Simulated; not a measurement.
# Al: trial inputs, part 2 of 2

Aim: change settings of a sound input for Al at random, sound and unsound, see how each run ends, and step back from each failure until it runs.

DFT PBE, scalar-relativistic, plane waves, PAW for the reference; the trials change it, as their inputs show. Earlier steps stand in the parts before.

These settings were drawn at random to show what each does; none of the numbers is a converged property of the crystal.

The input of step 2, to which the differences refer:

```yaml
crystal:
  lattice:
    - [-1.59121869, 1.59121869, 1.59121869]
    - [1.59121869, -1.59121869, 1.59121869]
    - [1.59121869, 1.59121869, -1.59121869]
  atoms:
    - { symbol: Al, position: [0.0, 0.0, 0.0] }
basis:
  ecutwfc: 420
kpoints:
  mp_grid: { grid: [10, 10, 10] }
hamiltonian:
  xc: pbe
scf:
  occupations: { method: gaussian, width: 0.1 }
output:
  forces: true
  stress: true
  eigenvalues: true
```

## (11) Trial 6

This is Al in the bcc structure; at room conditions it is fcc.

Changes to input.yaml since step 2:

```diff
@@ -10,3 +10,3 @@
 kpoints:
-  mp_grid: { grid: [10, 10, 10] }
+  mp_grid: { grid: [4, 4, 4], shift: [0.25, 0.25, 0.25] }
 hamiltonian:
@@ -14,3 +14,3 @@
 scf:
-  occupations: { method: gaussian, width: 0.1 }
+  occupations: { method: fermi_dirac, width: 0.015 }
 output:
```

Launch:

```console
> dft run input.yaml --threads 1 --pin off --max-ram 1331MiB --backend cpu --events-out ev --progress --plain --runs-dir out
```

The log of the run, cut to the lines that bear on the results:

```text
Warning: RAYON_NUM_THREADS=1 ignored (pool sized by the plan → 1); use --threads N
[...]
Pseudopotentials: kind: paw
Pseudopotential: Al, paw, valence charge 3, recommended cutoff 420 eV (normal), Al.paw
Functional definition: PBE
[...]
Crystal: 1 atoms, lattice volume = 16.116 Å³
Basis set: ecut = 420 eV, 321 PW (Γ), exchange–correlation on 40×40×40 points (8 copies of the dense FFT grid, shifted against one another)
Bands: 6, of which v1, the nominal top of the filled ones, is band 2 counted from 1 (1 counted from 0)
Symmetry: 48 space group operations
Space group: Im-3m (ITA 229), of the structure as read, at distance tolerance 2.5e-5 Å
k-points: 8 of 64
[...]
SCF iter   1: F=—  HF=-537.286377 eV  |F-HF|=—  |Δ(HF+E_count)|=         —  Δρ=8.30e-4  dr2=9.59e-5  ethr=1.77e-3  ⟨swp⟩=4.8  Hψ=442  notcnv=0
[...]
SCF iter   6: F=-537.286368 eV  HF=-537.286368 eV  |F-HF|=1.14e-13  |Δ(HF+E_count)|=  3.98e-12  Δρ=1.43e-8  dr2=1.42e-14  ethr=1.00e-12  ⟨swp⟩=2.0  Hψ=156  notcnv=0
[...]
SCF converged after 6 iterations
Free energy (F): -537.286368 eV
[...]
E sigma→0 (E₀):  -537.284577 eV
Entropy (-TS):   -0.003580 eV (-3.580 meV/atom)
Fermi energy:    8.157291 eV
[...]
--- Forces (eV/Å), atoms counted from 1 ---
  atom   1  Al    -0.00000000     0.00000000    -0.00000000
[...]
--- Stress (GPa, compression-positive) ---
        3.892411       0.000000      -0.000000
        0.000000       3.892411       0.000000
        0.000000       0.000000       3.892411
  P = ⅓ Tr σ = 3.8924 GPa (38.924 kbar)
--- Band table (eV; the first three rows and the last of 8) ---
  k-point 0: bands = ["-2.4127", "17.7892", "17.7892", "18.1197", "23.7471", "23.7471"]
[...]
```

Run time: 1.2 s. Hardware: 1 thread of an Arm CPU, shared host; peak memory 0.22 GiB.

The run converges in 6 SCF iterations on 8 irreducible k-points: energy 127 meV per atom above the reference, pressure 3.89 GPa, no gap on the mesh.

## (12) Trial 7

Changes to input.yaml since step 2:

```diff
@@ -7,4 +7,3 @@
     - { symbol: Al, position: [0.0, 0.0, 0.0] }
-basis:
-  ecutwfc: 420
+basis: {}
 kpoints:
@@ -13,4 +12,8 @@
   xc: pbe
+  pseudopotentials: { kind: nc }
 scf:
   occupations: { method: gaussian, width: 0.1 }
+  mixing: { beta: 0.23, ndim: 6, q_tf: 0.87 }
+  initial_density: { chi_scale: 0, normalization: atom }
+  max_iter: 55
 output:
```

Launch:

```console
> dft run input.yaml --threads 1 --pin off --max-ram 1331MiB --backend cpu --events-out ev --progress --plain --runs-dir out
```

The log of the run, cut to the lines that bear on the results:

```text
Warning: RAYON_NUM_THREADS=1 ignored (pool sized by the plan → 1); use --threads N
[...]
Pseudopotentials: kind: nc
Pseudopotential: Al, nc, valence charge 3, recommended cutoff 544.227725 eV (normal), Al.nc.paw
Functional definition: PBE
[...]
Crystal: 1 atoms, lattice volume = 16.116 Å³
Basis set: ecut = 544.227725 eV, 459 PW (Γ), exchange–correlation on 48×48×48 points (8 copies of the dense FFT grid, shifted against one another)
Bands: 6, of which v1, the nominal top of the filled ones, is band 2 counted from 1 (1 counted from 0)
Symmetry: 48 space group operations
Space group: Im-3m (ITA 229), of the structure as read, at distance tolerance 2.5e-5 Å
k-points: 47 of 1000
[...]
SCF iter   1: F=—  HF=-167.222325 eV  |F-HF|=—  |Δ(HF+E_count)|=         —  Δρ=2.01e-2  dr2=6.87e-2  ethr=3.10e-3  ⟨swp⟩=5.0  Hψ=2623  notcnv=0
[...]
SCF iter   5: F=-167.195883 eV  HF=-167.195883 eV  |F-HF|=3.38e-9  |Δ(HF+E_count)|=   2.98e-7  Δρ=6.23e-6  dr2=6.76e-9  ethr=3.33e-9  ⟨swp⟩=6.8  Hψ=1553  notcnv=0
[...]
SCF converged after 5 iterations
Free energy (F): -167.195883 eV
[...]
E sigma→0 (E₀):  -167.194948 eV
Entropy (-TS):   -0.001870 eV (-1.870 meV/atom)
Fermi energy:    8.142421 eV
[...]
--- Forces (eV/Å), atoms counted from 1 ---
  atom   1  Al     0.00000000    -0.00000000    -0.00000000
[...]
--- Stress (GPa, compression-positive) ---
        4.341310       0.000000      -0.000000
        0.000000       4.341310       0.000000
        0.000000      -0.000000       4.341310
  P = ⅓ Tr σ = 4.3413 GPa (43.413 kbar)
--- Band table (eV; the first three rows and the last of 47) ---
  k-point 0: bands = ["-3.1213", "21.5830", "21.5830", "21.5830", "23.2262", "23.2262"]
[...]
```

It took 2 s on 1 thread of an Arm CPU, shared host; peak memory 0.19 GiB.

The run converges in 5 SCF iterations on 47 irreducible k-points: pressure 4.34 GPa, no gap on the mesh.

## (13) Trial 8

input.yaml

```yaml
crystal:
  lattice:
    - [-1.59121869, 1.59121869, 1.59121869]
    - [1.59121869, -1.59121869, 1.59121869]
    - [1.59121869, 1.59121869, -1.59121869]
  atoms:
    - { symbol: Al, position: [0.0, 0.0, 0.0] }
basis:
  ecutwfc: 420
  ecutrho_ratio: 4
kpoints:
  mp_grid: { grid: [4, 4, 4] }
hamiltonian:
  xc: rpbe
  dispersion: d3bj
scf:
  occupations: { method: fermi_dirac, width: 0.032 }
  n_extra_bands: 3
  mixing:
    algorithm: msr1
    beta: 0.16
    preconditioner: ldos
    globalisation: backtrack
  initial_density: { chi_scale: 0, normalization: atom }
  eigensolver: { real_solve: false }
  max_iter: 79
output:
  forces: true
  stress: true
  eigenvalues: true
dielectric:
  field_mesh: kpoints
```

Launch:

```console
> dft run input.yaml --threads 1 --pin off --max-ram 1331MiB --backend cpu --events-out ev --progress --plain --runs-dir out
```

The log of the run:

```text
Error: 2 input errors — fix all and re-run
```

Wall time 0.03 s (1 thread, shared host); peak memory 0.05 GiB.

The program refuses the input.

## (14) Trial 8, with the mixing set back

Changes to input.yaml since step 13:

```diff
@@ -18,8 +18,2 @@
   n_extra_bands: 3
-  mixing:
-    algorithm: msr1
-    beta: 0.16
-    preconditioner: ldos
-    globalisation: backtrack
-  initial_density: { chi_scale: 0, normalization: atom }
   eigensolver: { real_solve: false }
```

Launch:

```console
> dft run input.yaml --threads 1 --pin off --max-ram 1331MiB --backend cpu --events-out ev --progress --plain --runs-dir out
```

The log of the run:

```text
Error: dielectric: with output.stress: true / relax.cell: / md.ensemble: npt_langevin / elastic: — a dielectric run assembles no stress — the request is not carried onto its reference SCF, so the run would end without the tensor the deck asked for; drop the stress request and compute the stress in a separate scf run of the same crystal
```

Run time: 0.02 s. Hardware: 1 thread, shared host; peak memory 0.05 GiB.

The program refuses the input.

## (15) Trial 8, with the task set back

Changes to input.yaml since step 14:

```diff
@@ -24,3 +24 @@
   eigenvalues: true
-dielectric:
-  field_mesh: kpoints
```

Launch:

```console
> dft run input.yaml --threads 1 --pin off --max-ram 1331MiB --backend cpu --events-out ev --progress --plain --runs-dir out
```

The log of the run, cut to the lines that bear on the results:

```text
Warning: RAYON_NUM_THREADS=1 ignored (pool sized by the plan → 1); use --threads N
scf.n_extra_bands = 3 over 2 filled bands (N_el = 3.0): the run solves 5 bands
[...]
Pseudopotentials: kind: paw
Pseudopotential: Al, paw, valence charge 3, recommended cutoff 420 eV (normal), Al.paw
Functional definition: RPBE
[...]
Crystal: 1 atoms, lattice volume = 16.116 Å³
Basis set: ecut = 420 eV, 321 PW (Γ), exchange–correlation on 40×40×40 points (8 copies of the dense FFT grid, shifted against one another)
Bands: 5, of which v1, the nominal top of the filled ones, is band 2 counted from 1 (1 counted from 0)
Symmetry: 48 space group operations
Space group: Im-3m (ITA 229), of the structure as read, at distance tolerance 2.5e-5 Å
k-points: 8 of 64
[...]
SCF iter   1: F=—  HF=-541.905590 eV  |F-HF|=—  |Δ(HF+E_count)|=         —  Δρ=3.76e-3  dr2=2.40e-3  ethr=1.77e-3  ⟨swp⟩=4.5  Hψ=385  notcnv=0
[...]
SCF iter   6: F=-541.904908 eV  HF=-541.904908 eV  |F-HF|=1.14e-13  |Δ(HF+E_count)|=  1.43e-11  Δρ=4.34e-8  dr2=2.41e-13  ethr=2.08e-12  ⟨swp⟩=1.2  Hψ=130  notcnv=0
[...]
SCF converged after 6 iterations
Free energy (F): -541.904908 eV
[...]
E sigma→0 (E₀):  -541.896227 eV
Entropy (-TS):   -0.017362 eV (-17.362 meV/atom)
Fermi energy:    8.935852 eV
[...]
--- Forces (eV/Å), atoms counted from 1 ---
  atom   1  Al     0.00000000    -0.00000000    -0.00000000
[...]
--- Stress (GPa, compression-positive) ---
      -16.537223       0.000000      -0.000000
        0.000000     -16.537223       0.000000
       -0.000000      -0.000000     -16.537223
  P = ⅓ Tr σ = -16.5372 GPa (-165.372 kbar)
--- Band table (eV; the first three rows and the last of 8) ---
  k-point 0: bands = ["-3.0013", "21.6334", "21.6334", "21.6334", "23.4887"]
[...]
```

Wall time 1 s (1 thread of an Arm CPU, shared host); peak memory 0.22 GiB.

The run converges in 6 SCF iterations on 8 irreducible k-points: pressure -16.54 GPa, no gap on the mesh.

## (16) The trials side by side

This closing draws on all 2 parts.

| trial | keys drawn | first outcome | set back | last run, energy against the reference (per atom) | its CPU time |
| --- | --- | --- | --- | --- | --- |
| 1 | the functional | converged | none | n/a | 0.82 s |
| 2 | the SCF limits, the k-points, the occupations | converged | none | 170 meV | 0.41 s |
| 3 | the Hubbard term, the SCF limits, the grid and accuracy keys | refused | the grid and accuracy keys, the Hubbard term | 0.00 meV | 0.79 s |
| 4 | the structure, the k-points | converged | none | 15.6 meV | 0.73 s |
| 5 | the structure, the density cutoff, the task | refused | the density cutoff | 0.00 meV | 1.2 s |
| 6 | the k-points, the occupations | converged | none | 127 meV | 0.47 s |
| 7 | the mixing, the potentials | converged | none | n/a | 0.92 s |
| 8 | the band count, the dispersion correction, the k-points, the mixing, the occupations, the density cutoff, the solver, the task, the functional | refused | the mixing, the task | n/a | 0.52 s |

Of the 8 drawn inputs in this table 5 converged at once. Energies (at zero smearing) are compared only where functional, U, dispersion, potentials, charge, fields and number of atoms are the reference's. These settings were drawn at random to show what each does; none of the numbers is a converged property of the crystal.
